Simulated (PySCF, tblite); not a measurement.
# Dimethylphenyl phosphine oxide (C8H11OP): geometry, infrared bands and NMR shifts

What infrared bands and NMR shifts should Dimethylphenyl phosphine oxide (C8H11OP) (`CP(C)(=O)c1ccccc1`) show?

The runs use tblite 0.8.0 and PySCF 2.14.0, with density-fitted response routines of our own; the level of theory stands in each step. All values are computed, except where a source is named. Atoms are numbered from 0 throughout.

### Step 1. The starting structure

21 atoms, charge 0, multiplicity 1; geometry from: force field or distance geometry start.

Bonds of the start (Å): C0–P1 1.83, P1–C2 1.79, P1–O3 1.52, P1–C4 1.78, C4–C5 1.37, C5–C6 1.39, C6–C7 1.39, C7–C8 1.39, C8–C9 1.39, C9–C4 1.39, C0–H10 1.09, C0–H11 1.12, C0–H12 1.10, C2–H13 1.13, C2–H14 1.08, C2–H15 1.13, C5–H16 1.09, C6–H17 1.08, C7–H18 1.08, C8–H19 1.08, C9–H20 1.07.

### Step 2. Optimising the geometry with GFN2-xTB

The job: settings as JSON, then the geometry in Å.

```
{"job": {"kind": "relax", "xc": "GFN2-xTB", "basis": "xTB"}, "charge": 0, "multiplicity": 1}
C     -2.102500    -1.028800     1.198900
P     -1.406600     0.364100     0.241700
C     -2.272400     0.362200    -1.325300
O     -1.726100     1.647800     0.990900
C      0.360400     0.222900     0.101700
C      1.176400     1.232700     0.553800
C      2.557700     1.191800     0.460400
C      3.139800     0.068800    -0.122900
C      2.346400    -0.966400    -0.598900
C      0.964600    -0.879200    -0.483200
H     -2.177200    -0.777600     2.261200
H     -3.135900    -1.228300     0.815400
H     -1.521300    -1.944800     1.027000
H     -3.078400    -0.431700    -1.327100
H     -1.601900     0.208800    -2.157700
H     -2.851100     1.333800    -1.397600
H      0.702900     2.103300     1.017200
H      3.154400     2.001800     0.842700
H      4.217900     0.046800    -0.186600
H      2.849700    -1.808600    -1.042700
H      0.394500    -1.702300    -0.869300
```

Started as:

```sh
$ OMP_NUM_THREADS=1 python probes_run.py task.json out
```

This one command runs all jobs of the session in turn.

**Question.** This job is followed by: GFN2-xTB harmonic vibrations, gas phase; GIAO PBE0/pcSseg-1 NMR shielding, non-relativistic, gas phase. Predict these results of the whole session: strongest single infrared mode (GFN2-xTB); zero-point energy (GFN2-xTB); 13C shifts against TMS (PBE0/pcSseg-1, means over atoms taken as alike); 1H shifts against TMS (PBE0/pcSseg-1, means over atoms taken as alike); 31P shifts against H3PO4 (PBE0/pcSseg-1); 17O shifts against H2O (PBE0/pcSseg-1).

As calculated:

| quantity | value |
| --- | --- |
| strongest single infrared mode (GFN2-xTB) | 1260 cm⁻¹, 208 km/mol |
| zero-point energy (GFN2-xTB) | 104.0 kcal/mol |
| 13C shifts against TMS (PBE0/pcSseg-1, means over atoms taken as alike) | 142.6, 136.6, 135.7, 133.6, 22.1 ppm |
| 1H shifts against TMS (PBE0/pcSseg-1, means over atoms taken as alike) | 7.94, 7.76, 7.75, 1.49 ppm |
| 31P shifts against H3PO4 (PBE0/pcSseg-1) | 2.4 ppm |
| 17O shifts against H2O (PBE0/pcSseg-1) | 92.2 ppm |
| measured, and computed on the same scale | P1 δ 33.8, 2.4 ppm |

**Reading.** The optimisation took 139 steps and gained 0.511 eV; among the close pairs (by a distance rule), P1–O3 changed most, from 1.520 to 1.468 Å. No mode is imaginary among the 57: a minimum at this level. The strongest single mode, at 1260 cm⁻¹, moves mainly O3 and P1. GFN2-xTB is a fitted tight-binding method: band positions and strengths are rough. Its intensities can rank the bands wrongly. The one measured 31P shift is missed by -31.4 ppm (computed less measured, unscaled). Vibration, temperature and solvent are missing from the calculation, and it holds one conformer, so part of the miss against the measured shifts is not the functional's. NICS(1)zz of -29 ppm above the planar ring from C4 marks a diatropic (aromatic) ring current.

**Sources of the measured values.**

From supporting information or article, doi 10.1039/c3ra43764g, for a solution: 31P shift of P1 in CDCl3 against 85 % H3PO4 33.8 ppm.

Wall-clock times with 21 atoms in the input: PBE0/pcSseg-1 NMR shielding in PySCF, 89 s, on one thread of Intel Xeon Platinum 8375C. The times give a sense of scale. The hosts were shared with other jobs.
